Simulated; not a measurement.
# PdRu3Pt: from a guess to a relaxed structure

Aim: relax a trial structure of PdRu3Pt and see where it ends.

Method: DFT PBE, scalar-relativistic, plane waves, PAW.

### Step 1. Starting point

It takes space group Pm-3m (No. 221, cubic). The conventional cell has a = 4.125 Å, b = 4.125 Å, c = 4.125 Å, α = 90.00°, β = 90.00°, γ = 90.00°. Ru (site symmetry 4/mmm) has 2 Pd at 2.06 Å in its first shell of neighbours. Around Pd (site symmetry m-3m) lie 6 Ru at 2.06 Å. Around Pt (site symmetry m-3m) lie 12 Ru at 2.92 Å.

Coordinates:

```cif
data_structure
_symmetry_space_group_name_H-M 'P 1'
_symmetry_Int_Tables_number 1
_cell_length_a 4.1249
_cell_length_b 4.1249
_cell_length_c 4.1249
_cell_angle_alpha 90.000
_cell_angle_beta 90.000
_cell_angle_gamma 90.000
_cell_volume 70.18
loop_
_atom_site_label
_atom_site_type_symbol
_atom_site_fract_x
_atom_site_fract_y
_atom_site_fract_z
_atom_site_occupancy
Ru1 Ru 0.00000 0.50000 0.50000 1
Ru2 Ru 0.50000 0.50000 0.00000 1
Ru3 Ru 0.50000 0.00000 0.50000 1
Pd1 Pd 0.50000 0.50000 0.50000 1
Pt1 Pt 0.00000 0.00000 0.00000 1
```

Recipe of the guess: species swapped into a database cell of EuBPd3 (Pm-3m, No. 221), with Pt on the Eu sites, Pd on the B sites and Ru on the Pd sites. The dimensions are guesses.

### Step 2. The guess as it stands, on a coarse mesh

The input, input.yaml:

```yaml
crystal:
  lattice:
    - [4.12485918, 0.0, 0.0]
    - [0.0, 4.12485918, 0.0]
    - [0.0, 0.0, 4.12485918]
  atoms:
    - { symbol: Ru, position: [0.0, 0.5, 0.5] }
    - { symbol: Ru, position: [0.5, 0.5, 0.0] }
    - { symbol: Ru, position: [0.5, 0.0, 0.5] }
    - { symbol: Pd, position: [0.5, 0.5, 0.5] }
    - { symbol: Pt, position: [0.0, 0.0, 0.0] }
basis:
  ecutwfc: 420
kpoints:
  mp_grid: { grid: [4, 4, 4] }
hamiltonian:
  xc: pbe
scf:
  occupations: { method: gaussian, width: 0.1 }
  lower_state_search: "off"
output:
  forces: true
  stress: true
  eigenvalues: true
```

Run with:

```bash
> dft run input.yaml --threads 1 --pin off --max-ram 2560MiB --backend cpu --events-out ev --progress --plain --runs-dir out
```

The program printed, cut to the lines that bear on the results:

```text
[...]
SCF converged after 7 iterations
Free energy (F): -37114.702850 eV
[...]
E sigma→0 (E₀):  -37114.674034 eV
Entropy (-TS):   -0.057633 eV (-11.527 meV/atom)
Fermi energy:    23.305793 eV
[...]
--- Forces (eV/Å), atoms counted from 1 ---
  atom   1  Ru     0.00000000     0.00000000     0.00000000
  atom   2  Ru     0.00000000     0.00000000     0.00000000
  atom   3  Ru     0.00000000    -0.00000000     0.00000000
  atom   4  Pd     0.00000000     0.00000000     0.00000000
  atom   5  Pt    -0.00000000     0.00000000     0.00000000
[...]
--- Stress (GPa, compression-positive) ---
       99.769905       0.000000       0.000000
        0.000000      99.769905       0.000000
       -0.000000       0.000000      99.769905
  P = ⅓ Tr σ = 99.7699 GPa (997.699 kbar)
--- Band table (eV; the first three rows and the last of 10) ---
[...]
```

Run time: 4.9 s. Hardware: 1 thread of AMD EPYC (Zen 3), shared host; peak memory 0.37 GiB.

The probe gives pressure 99.8 GPa, largest force 0.00 eV/Å, gap on this mesh none (metal). A guess like this is first relaxed loosely on the coarse mesh.

### Step 3. Rough relaxation on the coarse mesh

Edit input.yaml of step 2 so:

```diff
@@ -24 +24,6 @@
   eigenvalues: true
+relax:
+  adjacent_minimum: "off"
+  f_tol: 0.04
+  max_steps: 70
+  cell: { stress_tol: 0.4 }
```

Run with:

```bash
> dft run input.yaml --threads 1 --pin off --max-ram 2560MiB --backend cpu --events-out ev --progress --plain --runs-dir out
```

The program printed:

```text
Warning: RAYON_NUM_THREADS=1 ignored (pool sized by the plan → 1); use --threads N
Engine: dft, x86_64-unknown-linux-gnu
Pseudopotentials: kind: paw
Pseudopotential: Ru, paw, valence charge 16, recommended cutoff 420 eV (normal), Ru.paw
Pseudopotential: Pd, paw, valence charge 18, recommended cutoff 420 eV (normal), Pd.paw
Pseudopotential: Pt, paw, valence charge 18, recommended cutoff 420 eV (normal), Pt.paw
Functional definition: PBE
  parameter kappa = 0.804
  parameter beta = 0.06672455060314922
  exchange = pbe_x(kappa = kappa, mu = beta*pi^2/3)
  correlation = pbe_c(beta = beta)
Crystal: 5 atoms, lattice volume = 70.182 Å³
Basis set: ecut = 420 eV, 1357 PW (Γ), exchange–correlation on 60×60×60 points (8 copies of the dense FFT grid, shifted against one another)
Bands: 51, of which v1, the nominal top of the filled ones, is band 42 counted from 1 (41 counted from 0)
Symmetry: 48 space group operations
Space group: Pm-3m (ITA 221), of the structure as read, at distance tolerance 4.1e-5 Å
k-points: 10 of 64
Non-local potential: Ru, projectors of the file, l = 0: 3, l = 1: 2, l = 2: 2, l = 3: 1
Non-local potential: Pd, projectors of the file, l = 0: 2, l = 1: 2, l = 2: 2, l = 3: 1
Non-local potential: Pt, projectors of the file, l = 0: 3, l = 1: 2, l = 2: 2, l = 3: 1
PAW form: soft (Blöchl's): semilocal exchange-correlation on the pseudo side does not see the compensation charge
PAW one-centre angular grid: Ru, 590 points (default); XC on 64 Gauss nodes
PAW one-centre angular grid: Pd, 590 points (default); XC on 64 Gauss nodes
PAW one-centre angular grid: Pt, 590 points (default); XC on 64 Gauss nodes
Initial density: superposition of atomic densities (neutral atoms: chi_scale 0, normalization atom), corrected by the library's trained network
Initial wavefunctions: pseudopotential atomic-orbital guess
Functional: x = pbe(κ = 0.804, μ = 0.2195149727645171), c = pbe(β = 0.06672455060314922)
SCF iter   1: F=—  HF=-37114.734070 eV  |F-HF|=—  |Δ(HF+E_count)|=         —  Δρ=1.96e-2  dr2=2.50e-1  ethr=1.77e-3  ⟨swp⟩=5.5  Hψ=1815  notcnv=0
preconditioner: auto → Kerker (q_TF=auto, 2.811 Å⁻¹)  [metal: Δε(μ)=0.080 eV  Ē_g=7.198 eV  σ=0.100 eV  W_gap=0.42  n_scr=26 (ndim 8)  ℏωp=29.4 eV  f_vac=0.000  D(μ)=11.42/eV (n_scr^D=178)]
SCF iter   2: F=—  HF=-37114.712749 eV  |F-HF|=—  |Δ(HF+E_count)|=   2.13e-2  Δρ=1.05e-2  dr2=8.34e-2  ethr=2.97e-4  ⟨swp⟩=1.0  Hψ=590  notcnv=0
SCF iter   3: F=—  HF=-37114.703243 eV  |F-HF|=—  |Δ(HF+E_count)|=   9.51e-3  Δρ=1.74e-3  dr2=4.22e-3  ethr=9.93e-5  ⟨swp⟩=1.1  Hψ=496  notcnv=0
SCF iter   4: F=—  HF=-37114.702613 eV  |F-HF|=—  |Δ(HF+E_count)|=   6.29e-4  Δρ=5.18e-4  dr2=3.75e-4  ethr=5.02e-6  ⟨swp⟩=2.2  Hψ=737  notcnv=0
SCF iter   5: F=—  HF=-37114.702562 eV  |F-HF|=—  |Δ(HF+E_count)|=   5.09e-5  Δρ=1.37e-4  dr2=8.46e-6  ethr=4.46e-7  ⟨swp⟩=1.8  Hψ=675  notcnv=0
SCF iter   6: F=—  HF=-37114.702850 eV  |F-HF|=—  |Δ(HF+E_count)|=   2.88e-4  Δρ=2.75e-5  dr2=5.57e-7  ethr=1.01e-8  ⟨swp⟩=2.0  Hψ=761  notcnv=0
SCF iter   7: F=-37114.702850 eV  HF=-37114.702850 eV  |F-HF|=3.41e-8  |Δ(HF+E_count)|=  8.15e-10  Δρ=9.25e-6  dr2=8.08e-8  ethr=1.19e-10  ⟨swp⟩=8.9  Hψ=2063  notcnv=0
SCF 1 converged in 7 iterations: F = -37114.702850 eV  dr2 = 8.08e-8
relax step   1: F+E_penalty+E_count = -37114.70285038 eV  Δ(F+E_penalty+E_count) = +0.000e0 eV  max|allowed force component| = 2.953e-28 eV/Å  Δτ_max = 0.0000 Å  P = +99.770 GPa  Ω = 70.182 Å³  (7 SCF iters, dr2 threshold 1.00e-7 eV, accepted)
Crystal: 5 atoms, lattice volume = 80.955 Å³
Basis set: ecut = 420 eV, 1575 PW (Γ), exchange–correlation on 60×60×60 points (8 copies of the dense FFT grid, shifted against one another)
Initial density: handed on by an earlier stage of this run
Initial wavefunctions: those handed on with the density
iter 1 solved again at ethr=7.68e-4 eV; its pass at ethr=3.10e-3 eV (dr2=6.45e-1 eV) is discarded
SCF iter   1: F=—  HF=-37119.237583 eV  |F-HF|=—  |Δ(HF+E_count)|=         —  Δρ=2.23e-2  dr2=6.47e-1  ethr=7.68e-4  ⟨swp⟩=1.0  Hψ=2531  notcnv=0
preconditioner: auto → Kerker (q_TF=auto, 2.745 Å⁻¹)  [metal: Δε(μ)=0.018 eV  Ē_g=6.179 eV  σ=0.100 eV  W_gap=0.10  n_scr=26 (ndim 8)  ℏωp=27.4 eV  f_vac=0.000  D(μ)=18.23/eV (n_scr^D=364)]
SCF iter   2: F=—  HF=-37119.169050 eV  |F-HF|=—  |Δ(HF+E_count)|=   6.85e-2  Δρ=1.12e-2  dr2=1.59e-1  ethr=7.68e-4  ⟨swp⟩=1.3  Hψ=515  notcnv=0
SCF iter   3: F=—  HF=-37119.143007 eV  |F-HF|=—  |Δ(HF+E_count)|=   2.60e-2  Δρ=2.61e-3  dr2=1.17e-2  ethr=1.89e-4  ⟨swp⟩=1.4  Hψ=517  notcnv=0
SCF iter   4: F=—  HF=-37119.141401 eV  |F-HF|=—  |Δ(HF+E_count)|=   1.61e-3  Δρ=9.65e-4  dr2=9.49e-4  ethr=1.39e-5  ⟨swp⟩=1.0  Hψ=574  notcnv=0
SCF iter   5: F=—  HF=-37119.141233 eV  |F-HF|=—  |Δ(HF+E_count)|=   1.68e-4  Δρ=2.42e-4  dr2=6.10e-5  ethr=1.13e-6  ⟨swp⟩=2.5  Hψ=797  notcnv=0
SCF iter   6: F=—  HF=-37119.141539 eV  |F-HF|=—  |Δ(HF+E_count)|=   3.06e-4  Δρ=6.91e-5  dr2=4.29e-6  ethr=7.26e-8  ⟨swp⟩=1.9  Hψ=566  notcnv=0
SCF iter   7: F=—  HF=-37119.141539 eV  |F-HF|=—  |Δ(HF+E_count)|=   5.82e-8  Δρ=2.61e-5  dr2=5.99e-7  ethr=5.95e-10  ⟨swp⟩=7.3  Hψ=2119  notcnv=0
SCF iter   8: F=-37119.141539 eV  HF=-37119.141539 eV  |F-HF|=3.21e-9  |Δ(HF+E_count)|=   6.60e-9  Δρ=5.45e-6  dr2=1.88e-8  ethr=5.95e-10  ⟨swp⟩=3.8  Hψ=1486  notcnv=0
SCF 2 converged in 8 iterations: F = -37119.141539 eV  dr2 = 1.88e-8
relax step   2: F+E_penalty+E_count = -37119.14153879 eV  Δ(F+E_penalty+E_count) = -4.439e0 eV  max|allowed force component| = 2.274e-28 eV/Å  Δτ_max = 0.0000 Å  P = +39.485 GPa  Ω = 80.955 Å³  energy of the carried Pulay correction = -9.168e-3 eV  (8 SCF iters, dr2 threshold 5.00e-7 eV, accepted)
Crystal: 5 atoms, lattice volume = 89.972 Å³
Basis set: ecut = 420 eV, 1791 PW (Γ), exchange–correlation on 60×60×60 points (8 copies of the dense FFT grid, shifted against one another)
iter 1 solved again at ethr=6.34e-4 eV; its pass at ethr=3.10e-3 eV (dr2=5.32e-1 eV) is discarded
SCF iter   1: F=—  HF=-37120.593682 eV  |F-HF|=—  |Δ(HF+E_count)|=         —  Δρ=1.92e-2  dr2=5.35e-1  ethr=6.34e-4  ⟨swp⟩=1.0  Hψ=2094  notcnv=0
preconditioner: auto → Kerker (q_TF=auto, 2.697 Å⁻¹)  [metal: Δε(μ)=0.008 eV  Ē_g=5.423 eV  σ=0.100 eV  W_gap=0.04  n_scr=26 (ndim 8)  ℏωp=26.0 eV  f_vac=0.000  D(μ)=22.94/eV (n_scr^D=460)]
SCF iter   2: F=—  HF=-37120.541580 eV  |F-HF|=—  |Δ(HF+E_count)|=   5.21e-2  Δρ=8.52e-3  dr2=1.08e-1  ethr=6.34e-4  ⟨swp⟩=1.0  Hψ=510  notcnv=0
SCF iter   3: F=—  HF=-37120.525431 eV  |F-HF|=—  |Δ(HF+E_count)|=   1.61e-2  Δρ=2.81e-3  dr2=1.59e-2  ethr=1.29e-4  ⟨swp⟩=1.1  Hψ=512  notcnv=0
SCF iter   4: F=—  HF=-37120.523280 eV  |F-HF|=—  |Δ(HF+E_count)|=   2.15e-3  Δρ=9.24e-4  dr2=1.77e-3  ethr=1.89e-5  ⟨swp⟩=1.0  Hψ=534  notcnv=0
SCF iter   5: F=—  HF=-37120.523156 eV  |F-HF|=—  |Δ(HF+E_count)|=   1.24e-4  Δρ=2.41e-4  dr2=4.05e-5  ethr=2.11e-6  ⟨swp⟩=1.4  Hψ=624  notcnv=0
SCF iter   6: F=—  HF=-37120.523182 eV  |F-HF|=—  |Δ(HF+E_count)|=   2.61e-5  Δρ=6.22e-5  dr2=3.15e-6  ethr=4.82e-8  ⟨swp⟩=2.0  Hψ=852  notcnv=0
SCF iter   7: F=-37120.523182 eV  HF=-37120.523183 eV  |F-HF|=1.50e-7  |Δ(HF+E_count)|=   4.26e-7  Δρ=2.04e-5  dr2=4.51e-7  ethr=5.95e-10  ⟨swp⟩=7.4  Hψ=2018  notcnv=0
SCF 3 converged in 7 iterations: F = -37120.523182 eV  dr2 = 4.51e-7
relax step   3: F+E_penalty+E_count = -37120.52318236 eV  Δ(F+E_penalty+E_count) = -1.382e0 eV  max|allowed force component| = 1.630e-29 eV/Å  Δτ_max = 0.0000 Å  P = +12.187 GPa  Ω = 89.972 Å³  energy of the carried Pulay correction = -1.590e-2 eV  (7 SCF iters, dr2 threshold 5.00e-7 eV, accepted)
[... 12 lines left out ...]
relax step   4: F+E_penalty+E_count = -37120.73599479 eV  Δ(F+E_penalty+E_count) = -2.128e-1 eV  max|allowed force component| = 2.424e-29 eV/Å  Δτ_max = 0.0000 Å  P = -0.944 GPa  Ω = 96.566 Å³  energy of the carried Pulay correction = -2.037e-2 eV  (7 SCF iters, dr2 threshold 5.00e-7 eV, accepted)
[... 11 lines left out ...]
relax step   5: F+E_penalty+E_count = -37120.73798214 eV  Δ(F+E_penalty+E_count) = -1.987e-3 eV  max|allowed force component| = 1.641e-29 eV/Å  Δτ_max = 0.0000 Å  P = +0.037 GPa  Ω = 95.998 Å³  energy of the carried Pulay correction = -2.000e-2 eV  (6 SCF iters, dr2 threshold 5.00e-7 eV, accepted)
[... 12 lines left out ...]
relax step   6: F+E_penalty+E_count = -37120.82826964 eV  Δ(F+E_penalty+E_count) = -9.029e-2 eV  max|allowed force component| = 3.069e-29 eV/Å  Δτ_max = 0.0000 Å  P = +2.039 GPa  Ω = 95.998 Å³  stress off target by 2.04e0 GPa  SCF on the basis re-selected at this cell (its energy is not comparable with the rows above)  (7 SCF iters)
[... 12 lines left out ...]
relax step   7: F+E_penalty+E_count = -37120.83647819 eV  Δ(F+E_penalty+E_count) = -8.209e-3 eV  max|allowed force component| = 8.162e-29 eV/Å  Δτ_max = 0.0000 Å  P = +0.347 GPa  Ω = 97.177 Å³  energy of the carried Pulay correction = -4.927e-4 eV  (6 SCF iters, dr2 threshold 5.00e-7 eV, accepted)
iter 1 solved again at ethr=9.65e-8 eV; its pass at ethr=3.10e-3 eV (dr2=8.11e-5 eV) is discarded
SCF iter   1: F=—  HF=-37120.836798 eV  |F-HF|=—  |Δ(HF+E_count)|=         —  Δρ=5.79e-5  dr2=2.45e-7  ethr=9.65e-8  ⟨swp⟩=3.0  Hψ=3138  notcnv=0
preconditioner: auto → Kerker (q_TF=auto, 2.663 Å⁻¹)  [metal: Δε(μ)=0.024 eV  Ē_g=4.911 eV  σ=0.100 eV  W_gap=0.13  n_scr=26 (ndim 8)  ℏωp=25.0 eV  f_vac=0.000  D(μ)=20.41/eV (n_scr^D=388)]
SCF iter   2: F=—  HF=-37120.836896 eV  |F-HF|=—  |Δ(HF+E_count)|=   9.83e-5  Δρ=2.98e-5  dr2=7.21e-8  ethr=2.92e-10  ⟨swp⟩=2.1  Hψ=924  notcnv=0
SCF iter   3: F=—  HF=-37120.836899 eV  |F-HF|=—  |Δ(HF+E_count)|=   3.52e-6  Δρ=3.08e-6  dr2=1.04e-8  ethr=8.59e-11  ⟨swp⟩=2.0  Hψ=931  notcnv=0
iter 4 did not close the SCF: its close was put off for the readings that it lacked (scf_convergence_deferred on its scf_iter line)
SCF iter   4: F=-37120.836899 eV  HF=-37120.836899 eV  |F-HF|=3.20e-10  |Δ(HF+E_count)|=   6.23e-9  Δρ=1.54e-6  dr2=2.19e-9  ethr=1.24e-11  ⟨swp⟩=1.0  Hψ=510  notcnv=0
iter 5 did not close the SCF: its close was put off for the readings that it lacked (scf_convergence_deferred on its scf_iter line)
SCF iter   5: F=-37120.836899 eV  HF=-37120.836899 eV  |F-HF|=8.00e-11  |Δ(HF+E_count)|=  5.31e-10  Δρ=5.14e-7  dr2=3.24e-10  ethr=2.60e-12  ⟨swp⟩=1.1  Hψ=511  notcnv=0
SCF iter   6: F=-37120.836899 eV  HF=-37120.836899 eV  |F-HF|=0.00e0  |Δ(HF+E_count)|=  1.82e-10  Δρ=8.47e-8  dr2=5.97e-12  ethr=1.00e-12  ⟨swp⟩=2.0  Hψ=1377  notcnv=0
SCF 8 converged in 6 iterations: F = -37120.836899 eV  dr2 = 5.97e-12
relax step   8: F+E_penalty+E_count = -37120.83689945 eV  Δ(F+E_penalty+E_count) = -4.213e-4 eV  max|allowed force component| = 1.876e-28 eV/Å  Δτ_max = 0.0000 Å  P = +0.333 GPa  Ω = 97.177 Å³  stress off target by 3.33e-1 GPa  SCF on the basis re-selected at this cell (its energy is not comparable with the rows above)  (6 SCF iters)
basis re-selected at this cell: Δ(F+E_penalty+E_count) = -4.213e-4 eV, ΔP = -0.014 GPa vs the last step (what re-selecting the basis moved, of the pressure what is left beyond the Pulay correction that the steps carried, after the strain that the cell walked since its last selection, with what the two solves' SCF thresholds leave and, on support functions, any second-order correction that the steps lacked; it is no measure of the basis error at this ecutwfc). This SCF's stress stands 3.33e-1 GPa from its target on what of the cell is left free (relax.cell.stress_tol is 4.00e-1 GPa) and its largest allowed force component is 1.88e-28 eV/Å (relax.f_tol is 4.00e-2 eV/Å): within both
SCF converged after 6 iterations
Free energy (F): -37120.836899 eV
Harris-Foulkes:  -37120.836899 eV  (|F-HF|=0.00e0)
Internal energy: -37120.734862 eV  (E = F + TS)
E sigma→0 (E₀):  -37120.785881 eV
Entropy (-TS):   -0.102037 eV (-20.407 meV/atom)
Fermi energy:    15.181287 eV
--- Per-component energies (eV) ---
  E_band       = -1039.868850
  E_kinetic    = 2687.931248
  E_local      = -10004.190227  (includes V_loc(G=0)·N_el)
  E_nonlocal   = 1457.265465
  E_hartree    = 3663.017616
  E_xc         = -991.662111
  E_vxc        = -1217.711023  (∫ρ·V_xc dr)
  E_paw        = -23590.414205  (= ΣΔE_a)
  E_vpaw       = -1289.199221  (= ΣTr[D̂ρ^β])
  E_aug_tail   = -0.000166  (compensation charges beyond the density's cutoff)
  E_ewald      = -10342.682482
  E_smearing   = -0.102037  (= −TS)
  E_closure    = -0.000000  (closes the sum)
  Σ components = -37120.836899   (vs F -37120.836899, Δ=0.00e0)
--- Forces (eV/Å), atoms counted from 1 ---
  atom   1  Ru     0.00000000     0.00000000     0.00000000
  atom   2  Ru     0.00000000    -0.00000000     0.00000000
  atom   3  Ru     0.00000000     0.00000000     0.00000000
  atom   4  Pd     0.00000000     0.00000000    -0.00000000
  atom   5  Pt     0.00000000    -0.00000000     0.00000000
  max |Σ_I F_I| component: 2.25e-28 eV/Å
--- Stress (GPa, compression-positive) ---
        0.332720       0.000000       0.000000
        0.000000       0.332720      -0.000000
        0.000000      -0.000000       0.332720
  P = ⅓ Tr σ = 0.3327 GPa (3.327 kbar)
--- Band table (eV; the first three rows and the last of 10) ---
  k-point 0: bands = ["-82.2221", "-71.4814", "-57.3000", "-57.2908", "-57.2908", "-37.2991", "-37.2991", "-37.2991", "-36.4159", "-36.4159", "-36.4159", "-27.6435", "-27.6435", "-27.6435", "-27.1066", "-27.1066", "-27.1066", "-27.0982", "-27.0982", "-27.0982", "7.9891", "7.9891", "8.4847", "8.5792", "8.5792", "8.5792", "10.8031", "11.9471", "11.9471", "12.8140", "12.8140", "12.8140", "14.7396", "14.7396", "15.2433", "15.2433", "15.2433", "15.3038", "15.3038", "15.3038", "15.5493", "15.5493", "15.5493", "15.6090", "16.7196", "16.7196", "16.7196", "17.1268", "17.1268", "20.0337", "23.3006"]
  k-point 1: bands = ["-82.2221", "-71.4812", "-57.2995", "-57.2933", "-57.2908", "-37.2989", "-37.2989", "-37.2727", "-36.4159", "-36.4159", "-36.4159", "-27.6952", "-27.6430", "-27.6430", "-27.1082", "-27.1062", "-27.1062", "-27.1001", "-27.1001", "-27.0985", "7.9987", "8.3151", "8.6137", "8.8747", "8.8747", "9.2007", "11.1041", "12.1465", "12.2140", "12.7497", "12.9290", "12.9290", "14.0099", "14.0099", "14.4286", "14.7483", "14.9176", "14.9522", "14.9522", "15.2439", "15.2696", "15.2696", "15.2975", "15.3178", "15.5159", "15.9842", "16.9500", "18.3994", "18.3994", "20.1227", "22.9116"]
  k-point 2: bands = ["-82.2221", "-71.4810", "-57.2977", "-57.2970", "-57.2908", "-37.2987", "-37.2987", "-37.2461", "-36.4160", "-36.4158", "-36.4158", "-27.7472", "-27.6425", "-27.6425", "-27.1097", "-27.1055", "-27.1055", "-27.1025", "-27.1025", "-27.0988", "8.0082", "8.4989", "8.6492", "9.2546", "9.2546", "11.0586", "11.1513", "12.5620", "12.5989", "12.6526", "12.6526", "12.6832", "13.0389", "13.8424", "13.8895", "13.8895", "14.1359", "14.1359", "14.6049", "14.8029", "14.8657", "15.2356", "15.2356", "15.2444", "15.2993", "15.4768", "16.8096", "19.8585", "20.2849", "20.2849", "21.2866"]
  k-point 9: bands = ["-82.2221", "-71.4802", "-57.2977", "-57.2977", "-57.2977", "-37.2453", "-37.2453", "-37.2453", "-36.4161", "-36.4161", "-36.4161", "-27.8082", "-27.7164", "-27.7164", "-27.1468", "-27.1468", "-27.1468", "-27.0650", "-27.0650", "-27.0650", "10.0896", "10.0896", "10.0896", "10.3678", "10.3678", "11.1735", "11.1735", "11.1735", "11.5060", "12.8786", "12.8786", "12.8786", "13.3591", "13.3591", "13.3915", "13.3915", "13.3915", "13.9048", "14.6718", "14.6718", "14.6718", "15.3123", "15.3123", "15.3123", "15.3946", "15.3946", "16.5274", "16.5274", "16.5274", "18.1330", "19.1110"]
--- Relaxed structure (6 steps of the walk, 6 accepted, 2 SCFs on fresh bases) ---
  F+E_penalty+E_count = -37120.83689945 eV   max|allowed force component| = 1.876e-28 eV/Å   (the final SCF, on the basis selected at the relaxed cell)
  cell:  # Å, volume = 97.1771 Å³
    - [4.597494941969569, -3.0817386831477526e-33, 1.733336949948512e-33]
    - [-6.163226594167329e-33, 4.597494941969569, 0.0]
    - [1.733336949948512e-33, 0.0, 4.597494941969569]
  atoms:
    - { symbol: Ru, position: [-5.478387752897575e-34, 0.5000000000000001, 0.5000000000000001] }
    - { symbol: Ru, position: [0.5000000000000001, 0.5000000000000001, -3.735264376970122e-35] }
    - { symbol: Ru, position: [0.5000000000000001, 3.1127203141507783e-35, 0.5000000000000001] }
    - { symbol: Pd, position: [0.5000000000000001, 0.5000000000000001, 0.5000000000000001] }
    - { symbol: Pt, position: [5.41613334661891e-34, -1.2450881256589679e-34, 1.182833719374203e-34] }
```

Run time: 52 s. Hardware: 1 thread of AMD EPYC (Zen 3), shared host; peak memory 0.42 GiB.

Step by step:

| step | E - E(step 1) (eV/cell) | largest force component (eV/Å) | pressure (GPa) | volume (Å³) |
| --- | --- | --- | --- | --- |
| 1 | 0.0000 | 0.0000 | 99.77 | 70.18 |
| 2 | -4.4387 | 0.0000 | 39.49 | 80.95 |
| 3 | -5.8203 | 0.0000 | 12.19 | 89.97 |
| 4 | -6.0331 | 0.0000 | -0.94 | 96.57 |
| 5 | -6.0351 | 0.0000 | 0.04 | 96.00 |
| 6 | -6.1254 | 0.0000 | 2.04 | 96.00 |
| 7 | -6.1336 | 0.0000 | 0.35 | 97.18 |
| 8 | -6.1340 | 0.0000 | 0.33 | 97.18 |

Step 1 is the start. Steps 6, 8 each repeat the geometry before them on a plane-wave basis chosen anew, so the energy can jump there without any move.

|  | before | after | change |
| --- | --- | --- | --- |
| a (Å) | 4.125 | 4.597 | +11.5 % |
| b (Å) | 4.125 | 4.597 | +11.5 % |
| c (Å) | 4.125 | 4.597 | +11.5 % |
| volume (Å³/atom) | 14.04 | 19.44 | +38.5 % |
| shortest distance (Å) | 2.062 | 2.299 | +11.5 % |
| space group (0.01 Å) | Pm-3m | Pm-3m | same |

The run keeps the 48 symmetry operations of the start, so it could not have lowered the symmetry.

[end of part 1 of 2]
